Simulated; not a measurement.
# TiO2 (Baddeleyite): a point defect seen from the nuclei (P on a Ti site), part 3 of 4

Wanted: the field gradients around P on a Ti site in TiO2 (Baddeleyite), cell charge +1, before and after the neighbours move. The cell is a supercell built from a COD entry. Planned: a single point, then a relaxation, then a check of hubbard with chi_scale, then r2SCAN.

DFT, PBE, plane-wave PAW, default files, scalar-relativistic, as far as a step names no other. The steps go on from the part before.

## (4) Trying other settings (hamiltonian.hubbard changed, scf.initial_density.chi_scale = 0.0)

input.yaml reads:

```yaml
crystal:
  lattice:
    - [-5.2971993865, 4.849, 4.6827502206]
    - [3.8808006135, -4.849, 4.6827502206]
    - [5.2971993865, 4.849, -4.6827502206]
  atoms:
    - { symbol: P, position: [0.1315, 0.2635, 0.177] }
    - { symbol: Ti, position: [0.6315, 0.7635, 0.177] }
    - { symbol: Ti, position: [0.6315, 0.2635, 0.677] }
    - { symbol: Ti, position: [0.1315, 0.7635, 0.677] }
    - { symbol: Ti, position: [0.4135, 0.4865, 0.618] }
    - { symbol: Ti, position: [0.9135, 0.9865, 0.618] }
    - { symbol: Ti, position: [0.9135, 0.4865, 0.118] }
    - { symbol: Ti, position: [0.4135, 0.9865, 0.118] }
    - { symbol: Ti, position: [0.8685, 0.7365, 0.823] }
    - { symbol: Ti, position: [0.3685, 0.2365, 0.823] }
    - { symbol: Ti, position: [0.3685, 0.7365, 0.323] }
    - { symbol: Ti, position: [0.8685, 0.2365, 0.323] }
    - { symbol: Ti, position: [0.5865, 0.5135, 0.382] }
    - { symbol: Ti, position: [0.0865, 0.0135, 0.382] }
    - { symbol: Ti, position: [0.0865, 0.5135, 0.882] }
    - { symbol: Ti, position: [0.5865, 0.0135, 0.882] }
    - { symbol: O, position: [0.3145, 0.169, 0.2015] }
    - { symbol: O, position: [0.8145, 0.669, 0.2015] }
    - { symbol: O, position: [0.8145, 0.169, 0.7015] }
    - { symbol: O, position: [0.3145, 0.669, 0.7015] }
    - { symbol: O, position: [0.5325, 0.581, 0.8955] }
    - { symbol: O, position: [0.0325, 0.081, 0.8955] }
    - { symbol: O, position: [0.0325, 0.581, 0.3955] }
    - { symbol: O, position: [0.5325, 0.081, 0.3955] }
    - { symbol: O, position: [0.6855, 0.831, 0.7985] }
    - { symbol: O, position: [0.1855, 0.331, 0.7985] }
    - { symbol: O, position: [0.1855, 0.831, 0.2985] }
    - { symbol: O, position: [0.6855, 0.331, 0.2985] }
    - { symbol: O, position: [0.4675, 0.419, 0.1045] }
    - { symbol: O, position: [0.9675, 0.919, 0.1045] }
    - { symbol: O, position: [0.9675, 0.419, 0.6045] }
    - { symbol: O, position: [0.4675, 0.919, 0.6045] }
    - { symbol: O, position: [0.595, 0.444, 0.576] }
    - { symbol: O, position: [0.095, 0.944, 0.576] }
    - { symbol: O, position: [0.095, 0.444, 0.076] }
    - { symbol: O, position: [0.595, 0.944, 0.076] }
    - { symbol: O, position: [0.132, 0.306, 0.401] }
    - { symbol: O, position: [0.632, 0.806, 0.401] }
    - { symbol: O, position: [0.632, 0.306, 0.901] }
    - { symbol: O, position: [0.132, 0.806, 0.901] }
    - { symbol: O, position: [0.405, 0.556, 0.424] }
    - { symbol: O, position: [0.905, 0.056, 0.424] }
    - { symbol: O, position: [0.905, 0.556, 0.924] }
    - { symbol: O, position: [0.405, 0.056, 0.924] }
    - { symbol: O, position: [0.868, 0.694, 0.599] }
    - { symbol: O, position: [0.368, 0.194, 0.599] }
    - { symbol: O, position: [0.368, 0.694, 0.099] }
    - { symbol: O, position: [0.868, 0.194, 0.099] }
total_charge: 1
kpoints:
  mp_grid: { grid: [3, 3, 3] }
scf:
  occupations: { method: fermi_dirac, width: 0.01 }
  initial_density: { chi_scale: 0.0 }
hamiltonian:
  xc: pbe
  pseudopotentials: { kind: paw }
  hubbard: { sites: [{ species: Ti, l: d, u_eff: 2.0 }], double_counting: fll }
output:
  forces: true
  stress: true
  populations: true
  efg:
    quadrupole_moments_barn: { Ti: 0.247, O: -0.02558 }
    contact_densities: true
```

The run is started by

```sh
dft run input.yaml --threads 4 --pin off --max-ram 8192MiB --backend cpu --events-out ev --progress --plain --runs-dir out
```

Output:

```text
Warning: RAYON_NUM_THREADS=4 ignored (pool sized by the plan → 4); use --threads N
P: projections on atomic orbitals take those of the free atom [Ne] 3s2 3p3, of charge +0.00 (hamiltonian.pseudopotentials.projection_atoms); the dataset's partial waves leave at most 1.0e-7 of an orbital's norm unspanned inside its sphere
Ti: projections on atomic orbitals take those of the free atom [Ne] 3s2 3p6 3d2 4s2, of charge +0.00 (hamiltonian.pseudopotentials.projection_atoms); the dataset's partial waves leave at most 4.1e-7 of an orbital's norm unspanned inside its sphere
O: projections on atomic orbitals take those of the free atom [He] 2s2 2p4, of charge +0.00 (hamiltonian.pseudopotentials.projection_atoms); the dataset's partial waves leave at most 1.9e-8 of an orbital's norm unspanned inside its sphere
Engine: dft, x86_64-unknown-linux-gnu
Pseudopotentials: kind: paw
Pseudopotential: P, paw, valence charge 5, recommended cutoff 420 eV (normal), P.paw
Pseudopotential: Ti, paw, valence charge 12, recommended cutoff 420 eV (normal), Ti.paw
Pseudopotential: O, paw, valence charge 6, recommended cutoff 420 eV (normal), O.paw
Functional definition: PBE
  parameter kappa = 0.804
  parameter beta = 0.06672455060314922
  exchange = pbe_x(kappa = kappa, mu = beta*pi^2/3)
  correlation = pbe_c(beta = beta)
Crystal: 48 atoms, lattice volume = 416.803 Å³
Basis set: ecut = 420 eV, 8137 PW (Γ), exchange–correlation on 120×108×120 points (8 copies of the dense FFT grid, shifted against one another)
Bands: 236, of which v1, the nominal top of the filled ones, is band 188 counted from 1 (187 counted from 0)
Symmetry: 1 space group operations
Space group: P1 (ITA 1), of the structure as read, at distance tolerance 7.5e-5 Å
k-points: 14 of 27 (time reversal used)
Non-local potential: P, projectors of the file, l = 0: 2, l = 1: 2, l = 2: 2
Non-local potential: Ti, projectors of the file, l = 0: 3, l = 1: 2, l = 2: 3, l = 3: 1
Non-local potential: O, projectors of the file, l = 0: 2, l = 1: 2, l = 2: 1
PAW form: soft (Blöchl's): semilocal exchange-correlation on the pseudo side does not see the compensation charge
PAW one-centre angular grid: P, 110 points (default); XC on 64 Gauss nodes
PAW one-centre angular grid: Ti, 590 points (default); XC on 64 Gauss nodes
PAW one-centre angular grid: O, 110 points (default); XC on 64 Gauss nodes
Initial density: superposition of atomic densities (chi_scale 0, normalization cell)
Initial wavefunctions: pseudopotential atomic-orbital guess
Functional: x = pbe(κ = 0.804, μ = 0.2195149727645171), c = pbe(β = 0.06672455060314922)
SCF iter   1: F=—  HF=-56513.289096 eV  |F-HF|=—  |Δ(HF+E_count)|=         —  Δρ=2.69e-1  dr2=3.14e2  ethr=3.10e-3  ⟨swp⟩=6.0  Hψ=11896  notcnv=0  defer=170
preconditioner: auto → Resta (q_TF=auto, 2.682 Å⁻¹)  ε∞=3.9  [insulator: Δε(μ)=3.534 eV  Ē_g=19.776 eV  σ=0.010 eV  W_gap=1.00  n_scr=130 (ndim 8)  ℏωp=33.8 eV  f_vac=0.000  D(μ)=0.00/eV (n_scr^D=0)  ε∞_Penn≈3.9]
SCF iter   2: F=—  HF=-56439.987032 eV  |F-HF|=—  |Δ(HF+E_count)|=    7.33e1  Δρ=1.34e-1  dr2=5.70e1  ethr=3.10e-3  ⟨swp⟩=5.5  Hψ=8225  notcnv=0  defer=568
SCF iter   3: F=—  HF=-56435.095203 eV  |F-HF|=—  |Δ(HF+E_count)|=    4.89e0  Δρ=5.26e-2  dr2=1.33e1  ethr=3.10e-3  ⟨swp⟩=3.9  Hψ=5973  notcnv=0  defer=554
SCF iter   4: F=—  HF=-56433.275086 eV  |F-HF|=—  |Δ(HF+E_count)|=    1.82e0  Δρ=2.30e-2  dr2=1.15e0  ethr=3.10e-3  ⟨swp⟩=2.1  Hψ=3926  notcnv=0  defer=556
SCF iter   5: F=—  HF=-56433.438452 eV  |F-HF|=—  |Δ(HF+E_count)|=   1.63e-1  Δρ=1.40e-2  dr2=8.59e-1  ethr=3.06e-4  ⟨swp⟩=4.1  Hψ=4348  notcnv=0  defer=557
SCF iter   6: F=—  HF=-56433.375181 eV  |F-HF|=—  |Δ(HF+E_count)|=   6.33e-2  Δρ=6.29e-3  dr2=2.18e-1  ethr=2.29e-4  ⟨swp⟩=4.1  Hψ=3533  notcnv=0  defer=557
SCF iter   7: F=—  HF=-56433.353914 eV  |F-HF|=—  |Δ(HF+E_count)|=   2.13e-2  Δρ=2.79e-3  dr2=3.64e-2  ethr=5.80e-5  ⟨swp⟩=4.1  Hψ=4514  notcnv=0  defer=557
SCF iter   8: F=—  HF=-56433.352850 eV  |F-HF|=—  |Δ(HF+E_count)|=   1.06e-3  Δρ=1.39e-3  dr2=9.18e-3  ethr=9.68e-6  ⟨swp⟩=4.3  Hψ=4669  notcnv=0  defer=557
SCF iter   9: F=—  HF=-56433.352305 eV  |F-HF|=—  |Δ(HF+E_count)|=   5.44e-4  Δρ=6.53e-4  dr2=1.88e-3  ethr=2.44e-6  ⟨swp⟩=3.4  Hψ=3900  notcnv=0  defer=557
SCF iter  10: F=—  HF=-56433.352275 eV  |F-HF|=—  |Δ(HF+E_count)|=   3.03e-5  Δρ=2.92e-4  dr2=4.42e-4  ethr=5.00e-7  ⟨swp⟩=2.0  Hψ=4432  notcnv=0  defer=556
SCF iter  11: F=—  HF=-56433.352253 eV  |F-HF|=—  |Δ(HF+E_count)|=   2.23e-5  Δρ=8.14e-5  dr2=2.32e-5  ethr=1.17e-7  ⟨swp⟩=2.3  Hψ=3810  notcnv=0  defer=555
SCF iter  12: F=—  HF=-56433.352686 eV  |F-HF|=—  |Δ(HF+E_count)|=   4.34e-4  Δρ=4.98e-5  dr2=9.63e-6  ethr=6.18e-9  ⟨swp⟩=2.0  Hψ=4852  notcnv=0  defer=555
SCF iter  13: F=—  HF=-56433.352688 eV  |F-HF|=—  |Δ(HF+E_count)|=   1.47e-6  Δρ=1.69e-5  dr2=1.09e-6  ethr=2.56e-9  ⟨swp⟩=2.0  Hψ=3905  notcnv=0  defer=555
SCF iter  14: F=—  HF=-56433.352688 eV  |F-HF|=—  |Δ(HF+E_count)|=   5.95e-7  Δρ=8.75e-6  dr2=3.30e-7  ethr=2.90e-10  ⟨swp⟩=2.0  Hψ=4058  notcnv=0  defer=555
SCF iter  15: F=-56433.352688 eV  HF=-56433.352688 eV  |F-HF|=3.30e-9  |Δ(HF+E_count)|=   6.88e-8  Δρ=3.12e-6  dr2=3.86e-8  ethr=2.66e-11  ⟨swp⟩=13.0  Hψ=17154  notcnv=0
SCF 1 converged in 15 iterations: F = -56433.352688 eV  dr2 = 3.86e-8
SCF converged after 15 iterations
Free energy (F): -56433.352688 eV
Harris-Foulkes:  -56433.352688 eV  (|F-HF|=3.30e-9)
Internal energy: -56433.352688 eV  (E = F + TS)
E sigma→0 (E₀):  -56433.352688 eV
Entropy (-TS):   -0.000000 eV (-0.000 meV/atom)
Fermi energy:    13.121622 eV
--- Per-component energies (eV) ---
[... 17 lines left out ...]
--- Forces (eV/Å), atoms counted from 1 ---
  atom   1  P     -5.81082030    -0.24888191    -2.23334521
  atom   2  Ti    -6.23169379     0.57707146     0.54880150
  atom   3  Ti    -5.88734260     0.78775192     0.58951885
  atom   4  Ti    -6.18286423     0.65016422     0.72483523
  atom   5  Ti     6.46025335     1.47934923    -0.56667494
  atom   6  Ti     5.92722717     0.10479335    -0.37030128
[... 42 lines left out ...]
  max |Σ_I F_I| component: 1.34e-5 eV/Å
--- Stress (GPa, compression-positive) ---
       27.098826      -0.658682      -8.783448
       -0.658682      35.425064       0.408569
       -8.783449       0.408569      40.366796
  P = ⅓ Tr σ = 34.2969 GPa (342.969 kbar)
--- PAW observables at the nuclei: V_zz in 10²¹ V/m², potentials from the cell's mean, atoms counted from 1 ---
  atom   1  P  V_zz =    -2.058097   η = 0.9818   by run symmetry: allowed
            electrostatic potential = -1492.967915 V   contact ρ = 16023.110761 e/Å³
  atom   2  Ti V_zz =    +8.327286   η = 0.6664   by run symmetry: allowed   C_q = +49.7342 MHz
            electrostatic potential = -2530.248362 V   contact ρ = 56792.161902 e/Å³
  atom   3  Ti V_zz =    +8.275444   η = 0.6647   by run symmetry: allowed   C_q = +49.4245 MHz
            electrostatic potential = -2530.230562 V   contact ρ = 56792.214248 e/Å³
  atom   4  Ti V_zz =    +8.367412   η = 0.6790   by run symmetry: allowed   C_q = +49.9738 MHz
            electrostatic potential = -2530.264767 V   contact ρ = 56792.153741 e/Å³
  atom   5  Ti V_zz =    +8.426429   η = 0.6870   by run symmetry: allowed   C_q = +50.3263 MHz
            electrostatic potential = -2530.214570 V   contact ρ = 56792.017538 e/Å³
  atom   6  Ti V_zz =    +7.695832   η = 0.9453   by run symmetry: allowed   C_q = +45.9628 MHz
            electrostatic potential = -2530.132080 V   contact ρ = 56792.022596 e/Å³
  atom   7  Ti V_zz =    +8.428335   η = 0.6452   by run symmetry: allowed   C_q = +50.3377 MHz
            electrostatic potential = -2530.222420 V   contact ρ = 56792.096407 e/Å³
  atom   8  Ti V_zz =    +7.769477   η = 0.4827   by run symmetry: allowed   C_q = +46.4027 MHz
            electrostatic potential = -2530.064402 V   contact ρ = 56792.161389 e/Å³
  atom   9  Ti V_zz =    +8.397552   η = 0.6544   by run symmetry: allowed   C_q = +50.1538 MHz
            electrostatic potential = -2530.181610 V   contact ρ = 56792.167063 e/Å³
  atom  10  Ti V_zz =    +8.272632   η = 0.6707   by run symmetry: allowed   C_q = +49.4077 MHz
            electrostatic potential = -2530.257658 V   contact ρ = 56792.176939 e/Å³
  atom  11  Ti V_zz =    +8.674956   η = 0.6457   by run symmetry: allowed   C_q = +51.8106 MHz
            electrostatic potential = -2530.168363 V   contact ρ = 56791.967446 e/Å³
  atom  12  Ti V_zz =    +8.224105   η = 0.7117   by run symmetry: allowed   C_q = +49.1179 MHz
            electrostatic potential = -2530.177880 V   contact ρ = 56792.059271 e/Å³
  atom  13  Ti V_zz =    +8.502322   η = 0.6175   by run symmetry: allowed   C_q = +50.7796 MHz
            electrostatic potential = -2530.170815 V   contact ρ = 56792.148171 e/Å³
  atom  14  Ti V_zz =    +8.482305   η = 0.6610   by run symmetry: allowed   C_q = +50.6600 MHz
            electrostatic potential = -2530.170035 V   contact ρ = 56792.108506 e/Å³
  atom  15  Ti V_zz =    +7.986517   η = 0.8828   by run symmetry: allowed   C_q = +47.6989 MHz
            electrostatic potential = -2530.193626 V   contact ρ = 56792.046797 e/Å³
  atom  16  Ti V_zz =    +8.371422   η = 0.6791   by run symmetry: allowed   C_q = +49.9978 MHz
            electrostatic potential = -2530.187340 V   contact ρ = 56792.020198 e/Å³
  atom  17  O  V_zz =   +14.994672   η = 0.2036   by run symmetry: allowed   C_q = -9.2745 MHz
            electrostatic potential = -627.899389 V   contact ρ = 2159.459896 e/Å³
  atom  18  O  V_zz =    -4.331531   η = 0.8353   by run symmetry: allowed   C_q = +2.6791 MHz
            electrostatic potential = -628.758173 V   contact ρ = 2158.402331 e/Å³
  atom  19  O  V_zz =    +4.082390   η = 0.9110   by run symmetry: allowed   C_q = -2.5250 MHz
            electrostatic potential = -628.775331 V   contact ρ = 2158.338883 e/Å³
  atom  20  O  V_zz =    -4.307238   η = 0.8639   by run symmetry: allowed   C_q = +2.6641 MHz
            electrostatic potential = -628.797002 V   contact ρ = 2158.343896 e/Å³
  atom  21  O  V_zz =    +4.195560   η = 0.9363   by run symmetry: allowed   C_q = -2.5950 MHz
            electrostatic potential = -628.800326 V   contact ρ = 2158.371344 e/Å³
  atom  22  O  V_zz =   +11.928506   η = 0.4712   by run symmetry: allowed   C_q = -7.3780 MHz
            electrostatic potential = -628.126883 V   contact ρ = 2158.905821 e/Å³
  atom  23  O  V_zz =    -4.116521   η = 0.9194   by run symmetry: allowed   C_q = +2.5462 MHz
            electrostatic potential = -628.799549 V   contact ρ = 2158.352303 e/Å³
  atom  24  O  V_zz =    +3.229287   η = 0.7540   by run symmetry: allowed   C_q = -1.9974 MHz
            electrostatic potential = -628.593831 V   contact ρ = 2158.547873 e/Å³
  atom  25  O  V_zz =    -3.714914   η = 0.8003   by run symmetry: allowed   C_q = +2.2978 MHz
            electrostatic potential = -628.645580 V   contact ρ = 2158.468144 e/Å³
  atom  26  O  V_zz =    +4.099978   η = 0.9295   by run symmetry: allowed   C_q = -2.5359 MHz
            electrostatic potential = -628.770044 V   contact ρ = 2158.383023 e/Å³
  atom  27  O  V_zz =    +4.075348   η = 0.8701   by run symmetry: allowed   C_q = -2.5207 MHz
            electrostatic potential = -628.727765 V   contact ρ = 2158.393384 e/Å³
  atom  28  O  V_zz =    +3.768354   η = 0.6189   by run symmetry: allowed   C_q = -2.3308 MHz
            electrostatic potential = -628.600264 V   contact ρ = 2158.525720 e/Å³
  atom  29  O  V_zz =    +3.755357   η = 0.7764   by run symmetry: allowed   C_q = -2.3228 MHz
            electrostatic potential = -628.760111 V   contact ρ = 2158.405240 e/Å³
  atom  30  O  V_zz =    -5.483165   η = 0.3155   by run symmetry: allowed   C_q = +3.3915 MHz
            electrostatic potential = -628.519035 V   contact ρ = 2158.988155 e/Å³
  atom  31  O  V_zz =    +4.154498   η = 0.7207   by run symmetry: allowed   C_q = -2.5696 MHz
            electrostatic potential = -628.697660 V   contact ρ = 2158.424669 e/Å³
  atom  32  O  V_zz =    +4.067790   η = 0.9227   by run symmetry: allowed   C_q = -2.5160 MHz
            electrostatic potential = -628.753291 V   contact ρ = 2158.380998 e/Å³
  atom  33  O  V_zz =    +2.828164   η = 0.1225   by run symmetry: allowed   C_q = -1.7493 MHz
            electrostatic potential = -627.351281 V   contact ρ = 2157.085933 e/Å³
  atom  34  O  V_zz =    +2.956033   η = 0.0994   by run symmetry: allowed   C_q = -1.8284 MHz
            electrostatic potential = -627.372176 V   contact ρ = 2157.108048 e/Å³
  atom  35  O  V_zz =    +9.895608   η = 0.0337   by run symmetry: allowed   C_q = -6.1206 MHz
            electrostatic potential = -626.685031 V   contact ρ = 2158.269405 e/Å³
  atom  36  O  V_zz =    +2.529056   η = 0.3171   by run symmetry: allowed   C_q = -1.5643 MHz
            electrostatic potential = -627.289090 V   contact ρ = 2157.145682 e/Å³
  atom  37  O  V_zz =    +9.299364   η = 0.4892   by run symmetry: allowed   C_q = -5.7519 MHz
            electrostatic potential = -626.287789 V   contact ρ = 2158.302744 e/Å³
  atom  38  O  V_zz =    +2.861844   η = 0.2505   by run symmetry: allowed   C_q = -1.7701 MHz
            electrostatic potential = -627.335418 V   contact ρ = 2157.092325 e/Å³
  atom  39  O  V_zz =    +2.834216   η = 0.1389   by run symmetry: allowed   C_q = -1.7530 MHz
            electrostatic potential = -627.386559 V   contact ρ = 2157.115025 e/Å³
  atom  40  O  V_zz =    +2.967940   η = 0.1374   by run symmetry: allowed   C_q = -1.8357 MHz
            electrostatic potential = -627.377581 V   contact ρ = 2157.076699 e/Å³
  atom  41  O  V_zz =    +6.364009   η = 0.4519   by run symmetry: allowed   C_q = -3.9363 MHz
            electrostatic potential = -626.853182 V   contact ρ = 2158.444885 e/Å³
  atom  42  O  V_zz =    +2.756701   η = 0.3816   by run symmetry: allowed   C_q = -1.7051 MHz
            electrostatic potential = -627.278391 V   contact ρ = 2157.131722 e/Å³
  atom  43  O  V_zz =    +3.092953   η = 0.0505   by run symmetry: allowed   C_q = -1.9131 MHz
            electrostatic potential = -627.322599 V   contact ρ = 2157.088950 e/Å³
  atom  44  O  V_zz =    +2.992750   η = 0.1175   by run symmetry: allowed   C_q = -1.8511 MHz
            electrostatic potential = -627.368822 V   contact ρ = 2157.076053 e/Å³
  atom  45  O  V_zz =    +2.673233   η = 0.1909   by run symmetry: allowed   C_q = -1.6535 MHz
            electrostatic potential = -627.305115 V   contact ρ = 2157.132254 e/Å³
  atom  46  O  V_zz =    +2.958727   η = 0.0998   by run symmetry: allowed   C_q = -1.8300 MHz
            electrostatic potential = -627.351881 V   contact ρ = 2157.136246 e/Å³
  atom  47  O  V_zz =    +2.748618   η = 0.2056   by run symmetry: allowed   C_q = -1.7001 MHz
            electrostatic potential = -627.354335 V   contact ρ = 2157.127270 e/Å³
  atom  48  O  V_zz =    +8.266137   η = 0.1638   by run symmetry: allowed   C_q = -5.1128 MHz
            electrostatic potential = -626.704207 V   contact ρ = 2157.667676 e/Å³
--- Band table (eV; the first three rows and the last of 14) ---
[... 4 lines left out ...]
Occupation matrices written to <dir>
--- Löwdin populations: 48 sites ---
  site symbol       q [e]
[... 48 lines left out ...]
  spilling = 0.003981 (of n_electrons = 376.000000)
```

Run time: 92 s. Hardware: 4 threads of Intel Xeon Platinum 8259CL at 2.50GHz (Skylake/Cascade Lake), shared host; peak memory 3.2 GiB.

At the end: gap on the mesh 0.29 eV, largest force 6.912 eV/Å, pressure 34.3 GPa.

Beside the values of step 2 (V_zz in 10²¹ V/m²; 12 of 48 rows, with the four largest changes of size):

```tsv
site	atoms	V_zz, PBE	V_zz, new settings	η, PBE	η, new settings
P	1	2.11	-2.06	0.98	0.98
O37	37	9.25	9.30	0.48	0.49
O48	48	8.21	8.27	0.13	0.16
O17	17	14.82	14.99	0.20	0.20
O22	22	11.63	11.93	0.48	0.47
O35	35	9.88	9.90	0.06	0.03
O41	41	6.37	6.36	0.44	0.45
O30	30	-5.05	-5.48	0.43	0.32
Ti12	12	8.11	8.22	0.72	0.71
O23	23	-3.75	-4.12	0.99	0.92
O20	20	-3.93	-4.31	0.95	0.86
O18	18	-3.96	-4.33	0.92	0.84
```

The sizes of the gradients above 0.15 moved by 1.7 % in the median, 10 % at the site that moves most (small gradients counted from 0.15; O23, -3.75 to -4.12), with a change of sign at P (η is near 1 before and after, so this only swaps two nearly equal components).

(Part 3 of 4 ends here.)
